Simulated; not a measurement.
# C3H5BO: Born-Oppenheimer dynamics

Aim: follow C3H5BO for 50 steps with a Langevin thermostat (1000 K) and see how far bonds stretch and how energy moves between motion and potential.

Method: revPBE/def2-SVP with D4 dispersion; program: unnamed code, Gaussian basis.

### Step 1. The geometry

An earlier PBE0-D4 in a triple-zeta def2 set relaxation fixed the geometry.

10 atoms, charge 0, spin multiplicity 1.

Atoms are counted from 1 here; the program's logs count them from 0.

Bond lengths: C1–C2 1.446 Å, C1–H6 1.093 Å, C1–H7 1.093 Å, C1–H8 1.092 Å, C2–C3 1.209 Å, C3–B4 1.516 Å, B4–O5 1.356 Å, B4–H9 1.201 Å, O5–H10 0.960 Å. Angles: C2–C1–H6 110.5°, C2–C1–H7 110.7°, C2–C1–H8 111.4°, H6–C1–H7 107.7°, H6–C1–H8 108.2°, H7–C1–H8 108.3°, C1–C2–C3 179.6°, C2–C3–B4 176.9°, C3–B4–O5 119.3°, C3–B4–H9 120.6°, O5–B4–H9 120.1°, B4–O5–H10 112.4°.

### Step 2. Dynamics

in.yaml

```yaml
crystal:
  periodic: [false, false, false]
  atoms:
    - {symbol: C, position_ang: [-1.124229, -1.952043, -0.154218]}
    - {symbol: C, position_ang: [-0.396647, -0.711111, -0.002639]}
    - {symbol: C, position_ang: [0.210867, 0.327975, 0.115424]}
    - {symbol: B, position_ang: [0.974143, 1.617790, 0.343268]}
    - {symbol: O, position_ang: [1.310738, 2.386233, -0.721466]}
    - {symbol: H, position_ang: [-2.101903, -1.884233, 0.330206]}
    - {symbol: H, position_ang: [-0.579875, -2.777477, 0.311788]}
    - {symbol: H, position_ang: [-1.280711, -2.195655, -1.207639]}
    - {symbol: H, position_ang: [1.280367, 1.960190, 1.453439]}
    - {symbol: H, position_ang: [1.790550, 3.177129, -0.465363]}
basis:
  gaussian: {orbitals: def2-SVP}
hamiltonian: {xc: {name: revPBE}, dispersion: d4}
md: {timestep: 0.5 fs, n_steps: 50, ensemble: nvt_langevin, temperature: 1000, initial_velocities: maxwell_boltzmann, friction: 0.01, seed: 642}
```

Launch:

```bash
> dft run in.yaml --threads 2 --pin off --events-out ev --progress --plain --max-ram 4352MiB
```

Log:

```text
Functional definition: revPBE
  name "revPBE"
  cite "Zhang & Yang, Phys. Rev. Lett. 80, 890 (1998) doi:10.1103/PhysRevLett.80.890"
  cite "Perdew, Burke & Ernzerhof, Phys. Rev. Lett. 77, 3865 (1996) doi:10.1103/PhysRevLett.77.3865"
  parameter kappa = 1.245
  parameter beta = 0.06672455060314922
  exchange = pbe_x(kappa = kappa, mu = beta*pi^2/3)
  correlation = pbe_c(beta = beta)
1061 factors; their error is unknown
mean field evaluation 1: about -5899.5295 eV, gradient 6.5e1 eV
mean field evaluation 2: about -5885.4054 eV, gradient 1.0e2 eV
mean field evaluation 4: about -5909.4506 eV, gradient 7.9e0 eV
mean field evaluation 8: about -5909.6173 eV, gradient 2.6e-1 eV
mean field evaluation 16: about -5909.5861 eV, gradient 1.0e-4 eV
mean field -5909.58612476 eV, -217.1732844237 hartree, gradient 4.6e-5 eV, S^2 0.000000; 0 other end points of the search recorded, 0 dependent functions left out
the calculation of the forces begins
reference -5909.58617025 eV, -217.1732860954 hartree; 18, 18 occupied and 77, 77 virtual orbitals, 1061 factors
md step     0: t =     0.00 fs  T =   900.0 K  F+E_penalty+E_count = -5910.08975815 eV  E_kin = 1.163340 eV  (27 SCF iters)
these checks for a lower state are left out or cut short: starts, cluster_reference, orbital_swaps, neighbouring_geometries, increment
1061 factors; their error is unknown
mean field -5909.56068797 eV, -217.1723496389 hartree, gradient 2.2e-5 eV, S^2 0.000000; 0 other end points of the search recorded, 0 dependent functions left out
the calculation of the forces begins
reference -5909.56073353 eV, -217.1723513130 hartree; 18, 18 occupied and 77, 77 virtual orbitals, 1061 factors
md step     1: t =     0.50 fs  T =   900.2 K  F+E_penalty+E_count = -5910.06476922 eV  E_kin = 1.163594 eV  (31 SCF iters, 3 dispersion substeps)
these checks for a lower state are left out or cut short: starts, cluster_reference, orbital_swaps, neighbouring_geometries, increment
1061 factors; their error is unknown
mean field evaluation 32: about -5909.4947 eV, gradient 2.3e-5 eV
mean field -5909.49466661 eV, -217.1699233984 hartree, gradient 2.3e-5 eV, S^2 0.000000; 0 other end points of the search recorded, 0 dependent functions left out
the calculation of the forces begins
reference -5909.49471224 eV, -217.1699250754 hartree; 18, 18 occupied and 77, 77 virtual orbitals, 1061 factors
md step     2: t =     1.00 fs  T =   813.9 K  F+E_penalty+E_count = -5909.99916193 eV  E_kin = 1.052067 eV  (30 SCF iters, 3 dispersion substeps)
[... from here on, the SCF cycles and remarks between the steps are left out ...]
md step     3: t =     1.50 fs  T =   772.1 K  F+E_penalty+E_count = -5909.91183577 eV  E_kin = 0.997966 eV  (30 SCF iters, 3 dispersion substeps)
md step     4: t =     2.00 fs  T =   708.9 K  F+E_penalty+E_count = -5909.82495274 eV  E_kin = 0.916322 eV  (29 SCF iters, 3 dispersion substeps)
md step     5: t =     2.50 fs  T =   659.3 K  F+E_penalty+E_count = -5909.75715561 eV  E_kin = 0.852185 eV  (30 SCF iters, 3 dispersion substeps)
md step     6: t =     3.00 fs  T =   652.8 K  F+E_penalty+E_count = -5909.70824018 eV  E_kin = 0.843793 eV  (30 SCF iters, 3 dispersion substeps)
md step     7: t =     3.50 fs  T =   628.4 K  F+E_penalty+E_count = -5909.67148383 eV  E_kin = 0.812280 eV  (30 SCF iters, 3 dispersion substeps)
md step     8: t =     4.00 fs  T =   655.3 K  F+E_penalty+E_count = -5909.63828158 eV  E_kin = 0.847102 eV  (29 SCF iters, 3 dispersion substeps)
md step     9: t =     4.50 fs  T =   609.7 K  F+E_penalty+E_count = -5909.59489011 eV  E_kin = 0.788131 eV  (30 SCF iters, 3 dispersion substeps)
md step    10: t =     5.00 fs  T =   588.6 K  F+E_penalty+E_count = -5909.54132836 eV  E_kin = 0.760813 eV  (29 SCF iters, 3 dispersion substeps)
md step    11: t =     5.50 fs  T =   550.4 K  F+E_penalty+E_count = -5909.47947811 eV  E_kin = 0.711456 eV  (29 SCF iters, 3 dispersion substeps)
md step    12: t =     6.00 fs  T =   518.4 K  F+E_penalty+E_count = -5909.41423094 eV  E_kin = 0.670028 eV  (31 SCF iters, 3 dispersion substeps)
md step    13: t =     6.50 fs  T =   515.0 K  F+E_penalty+E_count = -5909.35271967 eV  E_kin = 0.665693 eV  (31 SCF iters, 3 dispersion substeps)
md step    14: t =     7.00 fs  T =   481.6 K  F+E_penalty+E_count = -5909.30210481 eV  E_kin = 0.622556 eV  (31 SCF iters, 3 dispersion substeps)
md step    15: t =     7.50 fs  T =   438.9 K  F+E_penalty+E_count = -5909.27132122 eV  E_kin = 0.567370 eV  (31 SCF iters, 3 dispersion substeps)
md step    16: t =     8.00 fs  T =   438.0 K  F+E_penalty+E_count = -5909.26648011 eV  E_kin = 0.566173 eV  (31 SCF iters, 3 dispersion substeps)
md step    17: t =     8.50 fs  T =   464.7 K  F+E_penalty+E_count = -5909.29318788 eV  E_kin = 0.600736 eV  (29 SCF iters, 3 dispersion substeps)
md step    18: t =     9.00 fs  T =   524.8 K  F+E_penalty+E_count = -5909.34830193 eV  E_kin = 0.678337 eV  (31 SCF iters, 3 dispersion substeps)
md step    19: t =     9.50 fs  T =   579.0 K  F+E_penalty+E_count = -5909.41630746 eV  E_kin = 0.748463 eV  (31 SCF iters, 3 dispersion substeps)
md step    20: t =    10.00 fs  T =   615.5 K  F+E_penalty+E_count = -5909.48533910 eV  E_kin = 0.795544 eV  (31 SCF iters, 3 dispersion substeps)
md step    21: t =    10.50 fs  T =   670.7 K  F+E_penalty+E_count = -5909.54751388 eV  E_kin = 0.866950 eV  (31 SCF iters, 3 dispersion substeps)
md step    22: t =    11.00 fs  T =   739.3 K  F+E_penalty+E_count = -5909.60321853 eV  E_kin = 0.955683 eV  (31 SCF iters, 3 dispersion substeps)
md step    23: t =    11.50 fs  T =   780.4 K  F+E_penalty+E_count = -5909.65266130 eV  E_kin = 1.008739 eV  (31 SCF iters, 3 dispersion substeps)
md step    24: t =    12.00 fs  T =   816.2 K  F+E_penalty+E_count = -5909.69501670 eV  E_kin = 1.054959 eV  (31 SCF iters, 3 dispersion substeps)
md step    25: t =    12.50 fs  T =   803.5 K  F+E_penalty+E_count = -5909.72926840 eV  E_kin = 1.038592 eV  (31 SCF iters, 3 dispersion substeps)
md step    26: t =    13.00 fs  T =   814.9 K  F+E_penalty+E_count = -5909.75563054 eV  E_kin = 1.053379 eV  (31 SCF iters, 3 dispersion substeps)
md step    27: t =    13.50 fs  T =   799.8 K  F+E_penalty+E_count = -5909.77595352 eV  E_kin = 1.033770 eV  (31 SCF iters, 3 dispersion substeps)
md step    28: t =    14.00 fs  T =   801.2 K  F+E_penalty+E_count = -5909.79393408 eV  E_kin = 1.035628 eV  (31 SCF iters, 3 dispersion substeps)
md step    29: t =    14.50 fs  T =   811.1 K  F+E_penalty+E_count = -5909.80634201 eV  E_kin = 1.048472 eV  (31 SCF iters, 3 dispersion substeps)
md step    30: t =    15.00 fs  T =   798.3 K  F+E_penalty+E_count = -5909.80632531 eV  E_kin = 1.031868 eV  (31 SCF iters, 3 dispersion substeps)
md step    31: t =    15.50 fs  T =   816.3 K  F+E_penalty+E_count = -5909.79078208 eV  E_kin = 1.055133 eV  (31 SCF iters, 3 dispersion substeps)
md step    32: t =    16.00 fs  T =   806.3 K  F+E_penalty+E_count = -5909.76074182 eV  E_kin = 1.042218 eV  (31 SCF iters, 3 dispersion substeps)
md step    33: t =    16.50 fs  T =   755.5 K  F+E_penalty+E_count = -5909.72024493 eV  E_kin = 0.976563 eV  (31 SCF iters, 3 dispersion substeps)
md step    34: t =    17.00 fs  T =   772.0 K  F+E_penalty+E_count = -5909.67137564 eV  E_kin = 0.997886 eV  (32 SCF iters, 3 dispersion substeps)
md step    35: t =    17.50 fs  T =   756.7 K  F+E_penalty+E_count = -5909.62407545 eV  E_kin = 0.978112 eV  (32 SCF iters, 3 dispersion substeps)
md step    36: t =    18.00 fs  T =   711.1 K  F+E_penalty+E_count = -5909.58924968 eV  E_kin = 0.919154 eV  (29 SCF iters, 3 dispersion substeps)
md step    37: t =    18.50 fs  T =   656.8 K  F+E_penalty+E_count = -5909.56486196 eV  E_kin = 0.848940 eV  (32 SCF iters, 3 dispersion substeps)
md step    38: t =    19.00 fs  T =   668.5 K  F+E_penalty+E_count = -5909.55323183 eV  E_kin = 0.864133 eV  (32 SCF iters, 3 dispersion substeps)
md step    39: t =    19.50 fs  T =   673.2 K  F+E_penalty+E_count = -5909.55092476 eV  E_kin = 0.870232 eV  (31 SCF iters, 3 dispersion substeps)
md step    40: t =    20.00 fs  T =   705.9 K  F+E_penalty+E_count = -5909.54282585 eV  E_kin = 0.912505 eV  (32 SCF iters, 3 dispersion substeps)
md step    41: t =    20.50 fs  T =   729.7 K  F+E_penalty+E_count = -5909.52415533 eV  E_kin = 0.943161 eV  (32 SCF iters, 3 dispersion substeps)
md step    42: t =    21.00 fs  T =   696.5 K  F+E_penalty+E_count = -5909.49798933 eV  E_kin = 0.900296 eV  (32 SCF iters, 3 dispersion substeps)
md step    43: t =    21.50 fs  T =   680.6 K  F+E_penalty+E_count = -5909.46984709 eV  E_kin = 0.879802 eV  (31 SCF iters, 3 dispersion substeps)
md step    44: t =    22.00 fs  T =   614.1 K  F+E_penalty+E_count = -5909.44453254 eV  E_kin = 0.793817 eV  (32 SCF iters, 3 dispersion substeps)
md step    45: t =    22.50 fs  T =   544.5 K  F+E_penalty+E_count = -5909.42006319 eV  E_kin = 0.703786 eV  (32 SCF iters, 3 dispersion substeps)
md step    46: t =    23.00 fs  T =   535.6 K  F+E_penalty+E_count = -5909.39777392 eV  E_kin = 0.692285 eV  (32 SCF iters, 3 dispersion substeps)
md step    47: t =    23.50 fs  T =   527.8 K  F+E_penalty+E_count = -5909.37592764 eV  E_kin = 0.682241 eV  (32 SCF iters, 3 dispersion substeps)
md step    48: t =    24.00 fs  T =   467.2 K  F+E_penalty+E_count = -5909.35136970 eV  E_kin = 0.603841 eV  (32 SCF iters, 3 dispersion substeps)
md step    49: t =    24.50 fs  T =   455.4 K  F+E_penalty+E_count = -5909.32602222 eV  E_kin = 0.588600 eV  (32 SCF iters, 3 dispersion substeps)
these checks for a lower state are left out or cut short: starts, cluster_reference, orbital_swaps, neighbouring_geometries, increment
1061 factors; their error is unknown
mean field -5908.81511680 eV, -217.1449504037 hartree, gradient 1.1e-5 eV, S^2 0.000000; 0 other end points of the search recorded, 0 dependent functions left out
the calculation of the forces begins
reference -5908.81516291 eV, -217.1449520982 hartree; 18, 18 occupied and 77, 77 virtual orbitals, 1061 factors
1061 factors; their error is unknown
mean field evaluation 416: about -5908.8465 eV, gradient 4.6e-1 eV
mean field -5908.81511680 eV, -217.1449504037 hartree, gradient 1.2e-5 eV, S^2 0.000000; 1 other end points of the search recorded, 0 dependent functions left out
the calculation of the forces begins
reference -5908.81516291 eV, -217.1449520982 hartree; 18, 18 occupied and 77, 77 virtual orbitals, 1061 factors
md step    50: t =    25.00 fs  T =   419.2 K  F+E_penalty+E_count = -5909.30157648 eV  E_kin = 0.541887 eV  (28 SCF iters, 3 dispersion substeps)
Total energy: -5909.30162259 eV, -217.1628291616 hartree
Atom 0 at    -1.299471    -1.940109    -0.070341 Å, force     0.542406    -0.948392    -0.078576 eV/Å
Atom 1 at    -0.708912    -0.627866    -0.038815 Å, force     1.585977     2.364680     0.882397 eV/Å
Atom 2 at     0.063180     0.365366     0.038171 Å, force     0.016277     0.094116    -0.134014 eV/Å
Atom 3 at     1.074404     1.604939     0.325954 Å, force    -0.698638    -0.130338    -1.319405 eV/Å
Atom 4 at     1.590832     2.434383    -0.656178 Å, force    -0.871495    -0.735424    -0.804736 eV/Å
Atom 5 at    -2.220571    -2.252576     0.493536 Å, force     0.718531     0.527194     0.365185 eV/Å
Atom 6 at    -0.406611    -2.617661     0.048737 Å, force    -0.677406    -0.138136     0.599742 eV/Å
Atom 7 at    -1.550321    -2.156165    -1.087598 Å, force    -0.613034    -0.256526    -1.575198 eV/Å
Atom 8 at     1.371155     1.811392     1.448781 Å, force     0.165721     0.095480     1.087815 eV/Å
Atom 9 at     1.988387     3.330878    -0.700566 Å, force    -0.168338    -0.872656     0.976789 eV/Å
Dipole moment:     0.044586     0.022782    -0.055410 e Å
```

Run time: 25 s. Hardware: 2 threads of AMD EPYC 9R45, shared host.

### Step 3. The trajectory

Every 4 steps, with energies from the start:

```tsv
time (fs)	T (K)	potential (meV)	B4–H9 (Å)
0.0	900	0.0	1.201
2.0	709	264.8	1.271
4.0	655	451.5	1.331
6.0	518	675.5	1.341
8.0	438	823.3	1.269
10.0	615	604.4	1.177
12.0	816	394.7	1.146
14.0	801	295.8	1.203
16.0	806	329.0	1.282
18.0	711	500.5	1.312
20.0	706	546.9	1.291
22.0	614	645.2	1.241
24.0	467	738.4	1.191
```

Positions (Å) and forces (eV/Å) at 25.0 fs:

```xyz
10

C    -1.299   -1.940   -0.070    0.542   -0.948   -0.079
C    -0.709   -0.628   -0.039    1.586    2.365    0.882
C     0.063    0.365    0.038    0.016    0.094   -0.134
B     1.074    1.605    0.326   -0.699   -0.130   -1.319
O     1.591    2.434   -0.656   -0.871   -0.735   -0.805
H    -2.221   -2.253    0.494    0.719    0.527    0.365
H    -0.407   -2.618    0.049   -0.677   -0.138    0.600
H    -1.550   -2.156   -1.088   -0.613   -0.257   -1.575
H     1.371    1.811    1.449    0.166    0.095    1.088
H     1.988    3.331   -0.701   -0.168   -0.873    0.977
```

### Step 4. Results

| quantity | value |
| --- | --- |
| length | 50 steps of 0.5 fs |
| temperature, first and last frame | 900, 419 K |
| temperature, second half | mean 685 K, from 419 to 816 K |
| swing of the potential | 823 meV |
| range of B4–H9 | 1.145 to 1.348 Å |

What this shows: The temperature starts at 900 K and ranges from 419 to 900 K; in so small a system it swings widely. B4–H9 swings as far as any bond, by 0.20 Å; no bond breaks. A run of 25 fs gives no averages.
